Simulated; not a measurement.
# RuH (quartet): PBE, r2SCAN, PBE0, B3LYP, wB97M-V, B2PLYP over vertical spin and charge gaps, def2-SVP

Aim: run RuH (quartet) with these functionals over vertical spin and charge gaps, and hold them against the top wave-function level at the same points.

Computed with an electronic-structure code, Gaussian basis. Level: def2-SVP, all electrons in the functionals, frozen cores in the correlation of double hybrids and RPA.

The runs, in order: PBE, r2SCAN, PBE0, B3LYP, wB97M-V, B2PLYP, at charge 0, quartet; charge 0, doublet; charge 0, sextet; charge 1, triplet; charge 1, quintet.

20 further runs of the same task are left out: 1 for a known fault of the program, 7 that didn't finish, 12 set aside as unsound or not needed.

## Step 1: What is computed

The geometry is a PBE0/def2-TZVP stationary point (not a proven minimum). No spin-orbit coupling is included. Elements past krypton take def2 core potentials.

2 atoms, charge 0, spin multiplicity 4.

Atoms are counted from 1 here; the program's logs count them from 0.

Bond lengths: Ru1–H2 1.589 Å.

No dispersion term is added; wB97M-V holds VV10 nonlocal correlation. B3LYP takes the VWN-RPA correlation.

The geometry shown and the zero of energy belong to the point charge 0, quartet. The yardstick, UCCSD(T), and other wave-function levels (R restricted, U unrestricted, valence and pair active spaces) come from earlier runs.

## Step 2: PBE, charge 0, quartet

File in.yaml:

```yaml
crystal:
  periodic: [false, false, false]
  atoms:
    - {symbol: Ru, position_ang: [0.000000, 0.000000, 0.000000]}
    - {symbol: H, position_ang: [0.000000, 0.000000, 1.589200]}
basis:
  gaussian: {orbitals: def2-SVP}
magnetization: {spin_polarized: true, initial_magnetization: 3}
hamiltonian: {xc: {name: PBE}}
output: {orbitals: {seedname: orbitals}}
```

On the command line:

```console
$ dft run in.yaml --threads 1 --pin off --events-out ev --progress --plain --max-ram 2393MiB
```

The log of the run, cut to the lines that bear on the results:

```text
Functional definition: PBE
  name "PBE"
  cite "Perdew, Burke & Ernzerhof, Phys. Rev. Lett. 77, 3865 (1996) doi:10.1103/PhysRevLett.77.3865"
  parent pbe
[...]
357 factors; their error is unknown
[...]
mean field -2595.90141395 eV, -95.3976173975 hartree, gradient 2.5e-6 eV, S^2 3.758321; 19 other end points of the search recorded, 0 dependent functions left out
reference -2595.90145615 eV, -95.3976189483 hartree; 10, 7 occupied and 26, 29 virtual orbitals, 357 factors
Total energy: -2595.90145615 eV, -95.3976189483 hartree
```

Wall time 6 s (1 thread of Arm Neoverse V2, shared host).

From the report: ⟨S²⟩ of the determinant 3.758 (pure quartet: 3.75).

## Step 3: PBE, charge 0, doublet

Changes to in.yaml since step 2:

```diff
@@ -7,3 +7,3 @@
   gaussian: {orbitals: def2-SVP}
-magnetization: {spin_polarized: true, initial_magnetization: 3}
+magnetization: {spin_polarized: true, initial_magnetization: 1}
 hamiltonian: {xc: {name: PBE}}
```

The command is unchanged.

The log of the run, cut to the lines that bear on the results:

```text
Functional definition: PBE
  name "PBE"
  cite "Perdew, Burke & Ernzerhof, Phys. Rev. Lett. 77, 3865 (1996) doi:10.1103/PhysRevLett.77.3865"
  parent pbe
[...]
357 factors; their error is unknown
[...]
mean field -2595.31549648 eV, -95.3760853277 hartree, gradient 5.4e-6 eV, S^2 1.701503; 7 other end points of the search recorded, 0 dependent functions left out
reference -2595.31553352 eV, -95.3760866887 hartree; 9, 8 occupied and 27, 28 virtual orbitals, 357 factors
Total energy: -2595.31553352 eV, -95.3760866887 hartree
```

Wall time 9 s (1 thread of Arm Neoverse V2, shared host).

From the report: ⟨S²⟩ of the determinant 1.702 (pure doublet: 0.75). The determinant is far from a pure spin state, so its energy mixes those of several spin states (harmless only where they are near-degenerate, as at dissociation).

From charge 0, quartet: +0.586 eV.

## Step 4: PBE, charge 0, sextet

Changes to in.yaml since step 3:

```diff
@@ -7,3 +7,3 @@
   gaussian: {orbitals: def2-SVP}
-magnetization: {spin_polarized: true, initial_magnetization: 1}
+magnetization: {spin_polarized: true, initial_magnetization: 5}
 hamiltonian: {xc: {name: PBE}}
```

Launched as before.

The log of the run, cut to the lines that bear on the results:

```text
Functional definition: PBE
  name "PBE"
  cite "Perdew, Burke & Ernzerhof, Phys. Rev. Lett. 77, 3865 (1996) doi:10.1103/PhysRevLett.77.3865"
  parent pbe
[...]
357 factors; their error is unknown
[...]
mean field -2594.02330361 eV, -95.3285981156 hartree, gradient 5.1e-6 eV, S^2 8.750978; 11 other end points of the search recorded, 0 dependent functions left out
reference -2594.02334267 eV, -95.3285995508 hartree; 11, 6 occupied and 25, 30 virtual orbitals, 357 factors
Total energy: -2594.02334267 eV, -95.3285995508 hartree
```

Wall time 3.7 s (1 thread of Arm Neoverse V2, shared host).

From the report: ⟨S²⟩ of the determinant 8.751 (pure sextet: 8.75).

From charge 0, quartet: +1.878 eV.

## Step 5: PBE, charge 1, triplet

Changes to in.yaml since step 4:

```diff
@@ -7,3 +7,4 @@
   gaussian: {orbitals: def2-SVP}
-magnetization: {spin_polarized: true, initial_magnetization: 5}
+total_charge: 1
+magnetization: {spin_polarized: true, initial_magnetization: 2}
 hamiltonian: {xc: {name: PBE}}
```

The command is unchanged.

The log of the run, cut to the lines that bear on the results:

```text
Functional definition: PBE
  name "PBE"
  cite "Perdew, Burke & Ernzerhof, Phys. Rev. Lett. 77, 3865 (1996) doi:10.1103/PhysRevLett.77.3865"
  parent pbe
[...]
357 factors; their error is unknown
[...]
mean field -2587.39227894 eV, -95.0849124536 hartree, gradient 8.5e-6 eV, S^2 2.019895; 6 other end points of the search recorded, 0 dependent functions left out
reference -2587.39230312 eV, -95.0849133423 hartree; 9, 7 occupied and 27, 29 virtual orbitals, 357 factors
Total energy: -2587.39230312 eV, -95.0849133423 hartree
```

Run time: 12 s. Hardware: 1 thread of Arm Neoverse V2, shared host.

From the report: ⟨S²⟩ of the determinant 2.020 (pure triplet: 2.00).

From charge 0, quartet: +8.509 eV.

## Step 6: PBE, charge 1, quintet

Changes to in.yaml since step 5:

```diff
@@ -8,3 +8,3 @@
 total_charge: 1
-magnetization: {spin_polarized: true, initial_magnetization: 2}
+magnetization: {spin_polarized: true, initial_magnetization: 4}
 hamiltonian: {xc: {name: PBE}}
```

Same command.

The log of the run, cut to the lines that bear on the results:

```text
Functional definition: PBE
  name "PBE"
  cite "Perdew, Burke & Ernzerhof, Phys. Rev. Lett. 77, 3865 (1996) doi:10.1103/PhysRevLett.77.3865"
  parent pbe
[...]
357 factors; their error is unknown
[...]
mean field -2587.46498671 eV, -95.0875844150 hartree, gradient 2.3e-6 eV, S^2 6.004327; 12 other end points of the search recorded, 0 dependent functions left out
reference -2587.46502525 eV, -95.0875858312 hartree; 10, 6 occupied and 26, 30 virtual orbitals, 357 factors
Total energy: -2587.46502525 eV, -95.0875858312 hartree
```

Run time: 10 s. Hardware: 1 thread of Arm Neoverse V2, shared host.

From the report: ⟨S²⟩ of the determinant 6.004 (pure quintet: 6.00).

From charge 0, quartet: +8.436 eV.

## Step 7: r2SCAN, charge 0, quartet

File in.yaml:

```yaml
crystal:
  periodic: [false, false, false]
  atoms:
    - {symbol: Ru, position_ang: [0.000000, 0.000000, 0.000000]}
    - {symbol: H, position_ang: [0.000000, 0.000000, 1.589200]}
basis:
  gaussian: {orbitals: def2-SVP}
magnetization: {spin_polarized: true, initial_magnetization: 3}
hamiltonian: {xc: {name: r2SCAN}}
```

Same command.

The log of the run, cut to the lines that bear on the results:

```text
Functional definition: r2SCAN
  name "r2SCAN"
  cite "Furness, Kaplan, Ning, Perdew & Sun, J. Phys. Chem. Lett. 11, 8208 (2020) doi:10.1021/acs.jpclett.0c02405"
  cite "Furness, Kaplan, Ning, Perdew & Sun, J. Phys. Chem. Lett. 11, 9248 (2020) doi:10.1021/acs.jpclett.0c03077"
  parent r2scan
[...]
357 factors; their error is unknown
[...]
mean field -2596.44224172 eV, -95.4174924514 hartree, gradient 3.1e-6 eV, S^2 3.764833; 20 other end points of the search recorded, 0 dependent functions left out
reference -2596.44226204 eV, -95.4174931981 hartree; 10, 7 occupied and 26, 29 virtual orbitals, 357 factors
Total energy: -2596.44226204 eV, -95.4174931981 hartree
```

It took 15 s on 1 thread of Arm Neoverse V2, shared host.

From the report: ⟨S²⟩ of the determinant 3.765 (pure quartet: 3.75).

## Step 8: r2SCAN, charge 0, doublet

Changes to in.yaml since step 7:

```diff
@@ -7,3 +7,3 @@
   gaussian: {orbitals: def2-SVP}
-magnetization: {spin_polarized: true, initial_magnetization: 3}
+magnetization: {spin_polarized: true, initial_magnetization: 1}
 hamiltonian: {xc: {name: r2SCAN}}
```

The command is unchanged.

The log of the run, cut to the lines that bear on the results:

```text
Functional definition: r2SCAN
  name "r2SCAN"
  cite "Furness, Kaplan, Ning, Perdew & Sun, J. Phys. Chem. Lett. 11, 8208 (2020) doi:10.1021/acs.jpclett.0c02405"
  cite "Furness, Kaplan, Ning, Perdew & Sun, J. Phys. Chem. Lett. 11, 9248 (2020) doi:10.1021/acs.jpclett.0c03077"
  parent r2scan
[...]
357 factors; their error is unknown
[...]
mean field -2595.74453861 eV, -95.3918523351 hartree, gradient 1.3e-5 eV, S^2 1.719044; 16 other end points of the search recorded, 0 dependent functions left out
reference -2595.74455859 eV, -95.3918530693 hartree; 9, 8 occupied and 27, 28 virtual orbitals, 357 factors
Total energy: -2595.74455859 eV, -95.3918530693 hartree
```

Run time: 18 s. Hardware: 1 thread of Arm Neoverse V2, shared host.

From the report: ⟨S²⟩ of the determinant 1.719 (pure doublet: 0.75). The determinant is far from a pure spin state, so its energy mixes those of several spin states (harmless only where they are near-degenerate, as at dissociation).

From charge 0, quartet: +0.698 eV.

## Step 9: r2SCAN, charge 0, sextet

Changes to in.yaml since step 8:

```diff
@@ -7,3 +7,4 @@
   gaussian: {orbitals: def2-SVP}
-magnetization: {spin_polarized: true, initial_magnetization: 1}
+magnetization: {spin_polarized: true, initial_magnetization: 5}
 hamiltonian: {xc: {name: r2SCAN}}
+output: {forces: true}
```

The command is unchanged.

The log of the run, cut to the lines that bear on the results:

```text
Functional definition: r2SCAN
  name "r2SCAN"
  cite "Furness, Kaplan, Ning, Perdew & Sun, J. Phys. Chem. Lett. 11, 8208 (2020) doi:10.1021/acs.jpclett.0c02405"
  cite "Furness, Kaplan, Ning, Perdew & Sun, J. Phys. Chem. Lett. 11, 9248 (2020) doi:10.1021/acs.jpclett.0c03077"
  parent r2scan
[...]
357 factors; their error is unknown
[...]
mean field -2594.88959497 eV, -95.3604337356 hartree, gradient 3.9e-6 eV, S^2 8.752063; 8 other end points of the search recorded, 0 dependent functions left out
[...]
reference -2594.88961314 eV, -95.3604344035 hartree; 11, 6 occupied and 25, 30 virtual orbitals, 357 factors
Total energy: -2594.88961314 eV, -95.3604344035 hartree
Atom 0 at     0.000000     0.000000     0.000000 Å, force    -0.000000     0.000000    -2.290283 eV/Å
Atom 1 at     0.000000     0.000000     1.589200 Å, force     0.000000    -0.000000     2.290283 eV/Å
Dipole moment:     0.000000     0.000000     0.083259 e Å
```

It took 12 s on 1 thread of Arm Neoverse V2, shared host.

From the report: ⟨S²⟩ of the determinant 8.752 (pure sextet: 8.75).

From charge 0, quartet: +1.553 eV.

## Step 10: r2SCAN, charge 1, triplet

Changes to in.yaml since step 9:

```diff
@@ -7,4 +7,4 @@
   gaussian: {orbitals: def2-SVP}
-magnetization: {spin_polarized: true, initial_magnetization: 5}
+total_charge: 1
+magnetization: {spin_polarized: true, initial_magnetization: 2}
 hamiltonian: {xc: {name: r2SCAN}}
-output: {forces: true}
```

The command is unchanged.

The log of the run, cut to the lines that bear on the results:

```text
Functional definition: r2SCAN
  name "r2SCAN"
  cite "Furness, Kaplan, Ning, Perdew & Sun, J. Phys. Chem. Lett. 11, 8208 (2020) doi:10.1021/acs.jpclett.0c02405"
  cite "Furness, Kaplan, Ning, Perdew & Sun, J. Phys. Chem. Lett. 11, 9248 (2020) doi:10.1021/acs.jpclett.0c03077"
  parent r2scan
[...]
357 factors; their error is unknown
[...]
mean field -2587.89879326 eV, -95.1035265114 hartree, gradient 2.5e-6 eV, S^2 2.292724; 18 other end points of the search recorded, 0 dependent functions left out
reference -2587.89880134 eV, -95.1035268083 hartree; 9, 7 occupied and 27, 29 virtual orbitals, 357 factors
Total energy: -2587.89880134 eV, -95.1035268083 hartree
```

Wall time 25 s (1 thread of Arm Neoverse V2, shared host).

From the report: ⟨S²⟩ of the determinant 2.293 (pure triplet: 2.00).

From charge 0, quartet: +8.543 eV.

## Step 11: r2SCAN, charge 1, quintet

Changes to in.yaml since step 10:

```diff
@@ -8,3 +8,4 @@
 total_charge: 1
-magnetization: {spin_polarized: true, initial_magnetization: 2}
+magnetization: {spin_polarized: true, initial_magnetization: 4}
 hamiltonian: {xc: {name: r2SCAN}}
+output: {forces: true}
```

Same command.

The log of the run, cut to the lines that bear on the results:

```text
Functional definition: r2SCAN
  name "r2SCAN"
  cite "Furness, Kaplan, Ning, Perdew & Sun, J. Phys. Chem. Lett. 11, 8208 (2020) doi:10.1021/acs.jpclett.0c02405"
  cite "Furness, Kaplan, Ning, Perdew & Sun, J. Phys. Chem. Lett. 11, 9248 (2020) doi:10.1021/acs.jpclett.0c03077"
  parent r2scan
[...]
357 factors; their error is unknown
[...]
mean field -2588.25842526 eV, -95.1167427438 hartree, gradient 9.3e-6 eV, S^2 6.006799; 14 other end points of the search recorded, 0 dependent functions left out
[...]
reference -2588.25843570 eV, -95.1167431276 hartree; 10, 6 occupied and 26, 30 virtual orbitals, 357 factors
Total energy: -2588.25843570 eV, -95.1167431276 hartree
Atom 0 at     0.000000     0.000000     0.000000 Å, force     0.000001     0.000000    -0.171693 eV/Å
Atom 1 at     0.000000     0.000000     1.589200 Å, force    -0.000001    -0.000000     0.171693 eV/Å
Dipole moment:     0.007991     0.000000    -0.278258 e Å
```

Run time: 18 s. Hardware: 1 thread of Arm Neoverse V2, shared host.

From the report: ⟨S²⟩ of the determinant 6.007 (pure quintet: 6.00).

From charge 0, quartet: +8.184 eV.

## Step 12: PBE0, charge 0, quartet

File in.yaml:

```yaml
crystal:
  periodic: [false, false, false]
  atoms:
    - {symbol: Ru, position_ang: [0.000000, 0.000000, 0.000000]}
    - {symbol: H, position_ang: [0.000000, 0.000000, 1.589200]}
basis:
  gaussian: {orbitals: def2-SVP}
magnetization: {spin_polarized: true, initial_magnetization: 3}
hamiltonian: {xc: {name: PBE0}}
output: {orbitals: {seedname: orbitals}}
```

Same command.

The log of the run, cut to the lines that bear on the results:

```text
Functional definition: PBE0
  name "PBE0"
  cite "Adamo & Barone, J. Chem. Phys. 110, 6158 (1999) doi:10.1063/1.478522"
  cite "Perdew, Burke & Ernzerhof, Phys. Rev. Lett. 77, 3865 (1996) doi:10.1103/PhysRevLett.77.3865"
  parent pbe
[...]
383 factors; integrals over basis functions are off by at most 1.2e-3 eV
[...]
mean field -2595.11080012 eV, -95.3685628751 hartree, gradient 1.3e-5 eV, S^2 3.765301; 6 other end points of the search recorded, 0 dependent functions left out
reference -2595.11083212 eV, -95.3685640513 hartree; 10, 7 occupied and 26, 29 virtual orbitals, 383 factors
Total energy: -2595.11083212 eV, -95.3685640513 hartree
```

Wall time 3.3 s (1 thread of Arm Neoverse V2, shared host).

From the report: ⟨S²⟩ of the determinant 3.765 (pure quartet: 3.75).

## Step 13: PBE0, charge 0, doublet

Changes to in.yaml since step 12:

```diff
@@ -7,3 +7,3 @@
   gaussian: {orbitals: def2-SVP}
-magnetization: {spin_polarized: true, initial_magnetization: 3}
+magnetization: {spin_polarized: true, initial_magnetization: 1}
 hamiltonian: {xc: {name: PBE0}}
```

The command is unchanged.

The log of the run, cut to the lines that bear on the results:

```text
Functional definition: PBE0
  name "PBE0"
  cite "Adamo & Barone, J. Chem. Phys. 110, 6158 (1999) doi:10.1063/1.478522"
  cite "Perdew, Burke & Ernzerhof, Phys. Rev. Lett. 77, 3865 (1996) doi:10.1103/PhysRevLett.77.3865"
  parent pbe
[...]
383 factors; integrals over basis functions are off by at most 1.2e-3 eV
[...]
mean field -2594.41796295 eV, -95.3431015787 hartree, gradient 4.1e-6 eV, S^2 1.696047; 8 other end points of the search recorded, 0 dependent functions left out
reference -2594.41799159 eV, -95.3431026314 hartree; 9, 8 occupied and 27, 28 virtual orbitals, 383 factors
Total energy: -2594.41799159 eV, -95.3431026314 hartree
```

It took 4.3 s on 1 thread of Arm Neoverse V2, shared host.

From the report: ⟨S²⟩ of the determinant 1.696 (pure doublet: 0.75). The determinant is far from a pure spin state, so its energy mixes those of several spin states (harmless only where they are near-degenerate, as at dissociation).

From charge 0, quartet: +0.693 eV.

The fields below are evaluated on a grid from the run's orbitals.

Frontier orbitals at PBE0/def2-SVP (alpha spin), with the share of their density that lies nearest to each atom:

```tsv
orbital	energy (eV)	lies on
HOMO-1	-6.07	Ru1 86 %; H2 14 %
HOMO	-6.05	Ru1 92 %; H2 8 %
LUMO	-2.35	Ru1 93 %; H2 7 %
```

ELF in a plane through or near 2 of the atoms.

Ten even steps from ' ' (0.00) to '@' (1.00):
```
                                                        
                                                        
          ....::....                                    
        ..::----::::..      ............                
        ..----==--::..      ......::::::..              
        ::--==++==--....  ....::--==++++++--..          
        ..----++++++--::::..::==++##%%%%%%**==..        
          ..::++####**++++--::**%%@@@@@@@@%%##::        
            ..==##%%**####++--##@@@@@@@@@@@@@@==        
              --****  ::**++--%%@@@@@@@@@@@@@@++        
              --****  ..++++--%%@@@@@@@@@@@@@@++        
              --####**%%%%++--##@@@@@@@@@@@@@@==        
            ..--==++**####++--**%%@@@@@@@@%%##::        
          ....::::::::==========++##%%%%%%**==..        
          ............::::------====++++++::..          
                      ....::------::::::..              
                      ....::::::::::....                
                        ..........                      
                                                        
                                                        
```
The map spans 6.8 Å across and 5.2 Å up, centred on the molecule. Atoms in the plane (x, y in Å): Ru1 (-0.8, 0.0), H2 (0.8, 0.0).

On the surface of density 0.002 e/bohr³ the electrostatic potential runs from -0.97 to 2.40 V.

The spin density lies nearest to Ru1 93 %; H2 7 % (both signs).

[end of part 1 of 3]
